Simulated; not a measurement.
# CdAg: a first look

Aim: a quick single point of CdAg as listed.

Method: DFT r2SCAN, scalar-relativistic, plane waves, PAW.

## 1. The starting structure

The structure is orthorhombic, space group Cmmm (No. 65). Conventional cell: a = 3.361 Å, b = 4.799 Å, c = 4.693 Å, α = 90.00°, β = 90.00°, γ = 90.00°. Cd (site symmetry mmm) has 4 Ag at 2.89 Å and 4 Cd at 2.93 Å as nearest neighbours. Ag (site symmetry mmm) is surrounded by 4 Cd at 2.89 Å and 4 Ag at 2.93 Å.

Coordinates:

```cif
data_structure
_symmetry_space_group_name_H-M 'Cmmm'
_symmetry_Int_Tables_number 65
_cell_length_a 3.3612
_cell_length_b 4.7986
_cell_length_c 4.6934
_cell_angle_alpha 90.000
_cell_angle_beta 90.000
_cell_angle_gamma 90.000
_cell_volume 75.70
loop_
_atom_site_label
_atom_site_type_symbol
_atom_site_symmetry_multiplicity
_atom_site_Wyckoff_symbol
_atom_site_fract_x
_atom_site_fract_y
_atom_site_fract_z
_atom_site_occupancy
Cd1 Cd 2 c 0.50000 0.00000 0.50000 1
Ag1 Ag 2 a 0.00000 0.00000 0.00000 1
```

The structure comes from the Materials Project (structure only).

## 2. Probe: one point at the start

Input file input.yaml:

```yaml
crystal:
  lattice:
    - [1.6806216, -2.39927887, 0.0]
    - [1.6806216, 2.39927887, 0.0]
    - [0.0, 0.0, 4.69335226]
  atoms:
    - { symbol: Cd, position: [0.5, 0.5, 0.5] }
    - { symbol: Ag, position: [0.0, 0.0, 0.0] }
basis:
  ecutwfc: 500
kpoints:
  mp_grid: { grid: [6, 6, 4] }
hamiltonian:
  xc: r2scan
scf:
  occupations: { method: gaussian, width: 0.1 }
output:
  forces: true
  stress: true
  eigenvalues: true
```

Started as:

```bash
$ dft run input.yaml --threads 1 --pin off --max-ram 1228MiB --backend cpu --events-out ev --progress --plain --runs-dir out
```

Standard output:

```text
[... 36 lines left out ...]
SCF 1 converged in 8 iterations: F = -15872.201775 eV  dr2 = 1.33e-8
SCF converged after 8 iterations
Free energy (F): -15872.201775 eV
Harris-Foulkes:  -15872.201775 eV  (|F-HF|=6.27e-9)
Internal energy: -15872.197242 eV  (E = F + TS)
E sigma→0 (E₀):  -15872.199508 eV
Entropy (-TS):   -0.004533 eV (-2.267 meV/atom)
Fermi energy:    16.292789 eV
--- Per-component energies (eV) ---
  E_band       = -665.426400
  E_kinetic    = 1033.220796
  E_local      = -5062.641805  (includes V_loc(G=0)·N_el)
  E_nonlocal   = 114.015884
  E_hartree    = 2354.487558
  E_xc         = -347.462917
  E_vxc        = -510.176874  (∫ρ·V_xc dr)
  E_paw        = -8026.556178  (= ΣΔE_a)
  E_vpaw       = -985.374008  (= ΣTr[D̂ρ^β])
  E_aug_tail   = 0.000071  (compensation charges beyond the density's cutoff)
  E_vtau       = 36.551701  (kinetic-family band-sum trace: ∫τ·v_τ [+ j·A + Jᵃ·Aᵃ] dr)
  E_ewald      = -5936.186570
  E_core_change = -1.074081  (= ΣΔE_core)
  E_smearing   = -0.004533  (= −TS)
  E_closure    = -0.000000  (closes the sum)
  Σ components = -15872.201775   (vs F -15872.201775, Δ=0.00e0)
--- Forces (eV/Å), atoms counted from 1 ---
  atom   1  Cd     0.00000000     0.00000000    -0.00000000
  atom   2  Ag    -0.00000000     0.00000000     0.00000000
  max |Σ_I F_I| component: 1.48e-28 eV/Å
--- Stress (GPa, compression-positive) ---
        0.137489      -0.000000       0.000000
       -0.000000      -0.332030       0.000000
        0.000000       0.000000      -0.407921
  P = ⅓ Tr σ = -0.2008 GPa (-2.008 kbar)
--- Band table (eV; the first three rows and the last of 39) ---
  k-point 0: bands = ["-89.7869", "-78.6513", "-49.9118", "-49.9039", "-49.8986", "-41.3083", "-41.2241", "-41.1804", "6.1161", "6.1536", "6.9770", "7.0370", "7.2789", "7.3586", "10.4017", "10.6407", "11.8570", "11.9481", "12.0080", "15.0230", "18.1666", "28.0553", "28.3736", "32.9301"]
  k-point 1: bands = ["-89.7869", "-78.6513", "-49.9118", "-49.9039", "-49.8986", "-41.3085", "-41.2241", "-41.1804", "6.1443", "6.1600", "7.0339", "7.0554", "7.2760", "7.8907", "10.2881", "10.6263", "11.8105", "11.8343", "11.9994", "12.6721", "21.4357", "28.6349", "29.2704", "31.4059"]
  k-point 2: bands = ["-89.7869", "-78.6513", "-49.9118", "-49.9039", "-49.8985", "-41.3088", "-41.2242", "-41.1804", "6.1666", "6.1725", "7.0735", "7.0933", "7.2731", "9.0711", "9.6812", "10.6119", "11.0675", "11.6724", "11.8174", "11.9909", "26.2792", "26.6580", "29.8293", "31.0155"]
  k-point 38: bands = ["-89.7811", "-78.6417", "-49.9637", "-49.9373", "-49.8910", "-41.2958", "-41.2762", "-41.2647", "6.0292", "6.4028", "6.7834", "7.1785", "7.7170", "10.0989", "10.3408", "11.1487", "11.6282", "12.7446", "17.2918", "17.5707", "18.3372", "19.4765", "23.7583", "25.1556"]
```

It took 9.6 s on 1 thread of an x86-64 CPU, shared host; peak memory 0.55 GiB.

## 3. A reference point on a finer mesh

input.yaml: that of step 2 with these lines changed.

```diff
@@ -11,3 +11,3 @@
 kpoints:
-  mp_grid: { grid: [6, 6, 4] }
+  mp_grid: { grid: [18, 18, 10] }
 hamiltonian:
@@ -15,3 +15,3 @@
 scf:
-  occupations: { method: gaussian, width: 0.1 }
+  occupations: { method: gaussian, width: 0.15 }
 output:
```

Started as:

```bash
$ dft run input.yaml --threads 1 --pin off --max-ram 1228MiB --backend cpu --events-out ev --progress --plain --runs-dir out
```

Standard output:

```text
Warning: RAYON_NUM_THREADS=1 ignored (pool sized by the plan → 1); use --threads N
Engine: dft, x86_64-unknown-linux-gnu
Pseudopotentials: kind: paw
Pseudopotential: Cd, paw, valence charge 20, recommended cutoff 500 eV (meta_gga), Cd.paw
Pseudopotential: Ag, paw, valence charge 19, recommended cutoff 500 eV (meta_gga), Ag.paw
Functional definition: r2SCAN
  parameter k0 = 0.174
  parameter k1 = 0.065
  parameter a1 = 4.9479
  exchange = r2scan_x(k0 = k0, k1 = k1, a1 = a1)
  correlation = r2scan_c
Crystal: 2 atoms, lattice volume = 37.850 Å³
Basis set: ecut = 500 eV, 947 PW (Γ), exchange–correlation on 96×96×144 points (64 copies of the dense FFT grid, shifted against one another)
Bands: 24, of which v1, the nominal top of the filled ones, is band 20 counted from 1 (19 counted from 0)
Symmetry: 8 space group operations
Space group: Cmmm (ITA 65), of the structure as read, at distance tolerance 3.4e-5 Å
k-points: 546 of 3240
Non-local potential: Cd, projectors of the file, l = 0: 3, l = 1: 2, l = 2: 2, l = 3: 1
Non-local potential: Ag, projectors of the file, l = 0: 3, l = 1: 2, l = 2: 2, l = 3: 1
PAW form: soft (Blöchl's): semilocal exchange-correlation on the pseudo side does not see the compensation charge
PAW frozen core: Cd, regenerated for the run's functional (the file was generated under x = pbe(κ = 0.804, μ = 0.2195149727645171), c = pbe(β = 0.06672455060314922))
PAW frozen core: Ag, regenerated for the run's functional (the file was generated under x = pbe(κ = 0.804, μ = 0.2195149727645171), c = pbe(β = 0.06672455060314922))
PAW one-centre angular grid: Cd, 590 points (default); XC on 160 Gauss nodes
PAW one-centre angular grid: Ag, 590 points (default); XC on 160 Gauss nodes
Initial density: superposition of atomic densities (neutral atoms: chi_scale 0, normalization atom), corrected by the library's trained network
Initial wavefunctions: pseudopotential atomic-orbital guess
Functional: x = r2scan, c = r2scan; τ floored in thin density (d = 2e-4 eV/Å³)
SCF iter   1: F=—  HF=-15872.184394 eV  |F-HF|=—  |Δ(HF+E_count)|=         —  Δρ=8.97e-3  dr2=2.99e-2  dr2_τ=8.11e-3  ethr=1.77e-3  ⟨swp⟩=5.0  Hψ=48758  notcnv=0
preconditioner: auto → Kerker (q_TF=auto, 2.742 Å⁻¹)  [metal: Δε(μ)=0.013 eV  Ē_g=13.508 eV  σ=0.150 eV  W_gap=0.05  n_scr=18 (ndim 8)  ℏωp=28.9 eV  f_vac=0.000  D(μ)=0.48/eV (n_scr^D=2)]
SCF iter   2: F=—  HF=-15872.179736 eV  |F-HF|=—  |Δ(HF+E_count)|=   4.66e-3  Δρ=4.61e-3  dr2=6.19e-3  dr2_τ=6.92e-4  ethr=7.67e-5  ⟨swp⟩=1.1  Hψ=17542  notcnv=0
SCF iter   3: F=—  HF=-15872.179157 eV  |F-HF|=—  |Δ(HF+E_count)|=   5.79e-4  Δρ=1.47e-3  dr2=7.95e-4  dr2_τ=3.99e-5  ethr=1.59e-5  ⟨swp⟩=2.0  Hψ=17666  notcnv=0
SCF iter   4: F=—  HF=-15872.179182 eV  |F-HF|=—  |Δ(HF+E_count)|=   2.53e-5  Δρ=3.77e-4  dr2=3.06e-5  dr2_τ=4.58e-6  ethr=2.04e-6  ⟨swp⟩=2.0  Hψ=16084  notcnv=0
SCF iter   5: F=—  HF=-15872.179206 eV  |F-HF|=—  |Δ(HF+E_count)|=   2.37e-5  Δρ=9.44e-5  dr2=2.92e-6  dr2_τ=1.62e-7  ethr=7.85e-8  ⟨swp⟩=2.0  Hψ=23042  notcnv=0
Error: SIGTERM received: cancelled by the caller after 5 completed SCF iterations
```

Run time: 44 s. Hardware: 1 thread of an x86-64 CPU, shared host.

The run hit its time limit, so its numbers aren't used.

## 4. A reference point on a finer mesh

input.yaml: that of step 3 with these lines changed.

```diff
@@ -11,3 +11,3 @@
 kpoints:
-  mp_grid: { grid: [18, 18, 10] }
+  mp_grid: { grid: [20, 20, 12] }
 hamiltonian:
```

Started as:

```bash
$ dft run input.yaml --threads 1 --pin off --max-ram 1228MiB --backend cpu --events-out ev --progress --plain --runs-dir out
```

Standard output:

```text
Warning: RAYON_NUM_THREADS=1 ignored (pool sized by the plan → 1); use --threads N
Engine: dft, x86_64-unknown-linux-gnu
Pseudopotentials: kind: paw
Pseudopotential: Cd, paw, valence charge 20, recommended cutoff 500 eV (meta_gga), Cd.paw
Pseudopotential: Ag, paw, valence charge 19, recommended cutoff 500 eV (meta_gga), Ag.paw
Functional definition: r2SCAN
  parameter k0 = 0.174
  parameter k1 = 0.065
  parameter a1 = 4.9479
  exchange = r2scan_x(k0 = k0, k1 = k1, a1 = a1)
  correlation = r2scan_c
Crystal: 2 atoms, lattice volume = 37.850 Å³
Basis set: ecut = 500 eV, 947 PW (Γ), exchange–correlation on 96×96×144 points (64 copies of the dense FFT grid, shifted against one another)
Bands: 24, of which v1, the nominal top of the filled ones, is band 20 counted from 1 (19 counted from 0)
Symmetry: 8 space group operations
Space group: Cmmm (ITA 65), of the structure as read, at distance tolerance 3.4e-5 Å
k-points: 777 of 4800
Non-local potential: Cd, projectors of the file, l = 0: 3, l = 1: 2, l = 2: 2, l = 3: 1
Non-local potential: Ag, projectors of the file, l = 0: 3, l = 1: 2, l = 2: 2, l = 3: 1
PAW form: soft (Blöchl's): semilocal exchange-correlation on the pseudo side does not see the compensation charge
PAW frozen core: Cd, regenerated for the run's functional (the file was generated under x = pbe(κ = 0.804, μ = 0.2195149727645171), c = pbe(β = 0.06672455060314922))
PAW frozen core: Ag, regenerated for the run's functional (the file was generated under x = pbe(κ = 0.804, μ = 0.2195149727645171), c = pbe(β = 0.06672455060314922))
PAW one-centre angular grid: Cd, 590 points (default); XC on 160 Gauss nodes
PAW one-centre angular grid: Ag, 590 points (default); XC on 160 Gauss nodes
Initial density: superposition of atomic densities (neutral atoms: chi_scale 0, normalization atom), corrected by the library's trained network
Initial wavefunctions: pseudopotential atomic-orbital guess
Functional: x = r2scan, c = r2scan; τ floored in thin density (d = 2e-4 eV/Å³)
SCF iter   1: F=—  HF=-15872.180616 eV  |F-HF|=—  |Δ(HF+E_count)|=         —  Δρ=8.99e-3  dr2=2.99e-2  dr2_τ=8.08e-3  ethr=1.77e-3  ⟨swp⟩=5.0  Hψ=69418  notcnv=0
preconditioner: auto → Kerker (q_TF=auto, 2.742 Å⁻¹)  [metal: Δε(μ)=0.001 eV  Ē_g=13.511 eV  σ=0.150 eV  W_gap=0.00  n_scr=18 (ndim 8)  ℏωp=28.9 eV  f_vac=0.000  D(μ)=0.62/eV (n_scr^D=2)]
SCF iter   2: F=—  HF=-15872.175927 eV  |F-HF|=—  |Δ(HF+E_count)|=   4.69e-3  Δρ=4.62e-3  dr2=6.14e-3  dr2_τ=6.94e-4  ethr=7.67e-5  ⟨swp⟩=1.1  Hψ=24948  notcnv=0
Error: SIGTERM received: cancelled by the caller after 2 completed SCF iterations
```

Wall time 37 s (1 thread of an x86-64 CPU, shared host).

The run hit its time limit, so its numbers aren't used.

## 5. Summary of results

| quantity | value |
| --- | --- |
| probe | converged |
| ref-p | timeout |
| ref-b | timeout |
| probe: pressure, largest force, gap | -0.2 GPa, 0.00 eV/Å, none (metal) |

In words: Only the probe's values stand, at the starting geometry and on a coarse mesh.
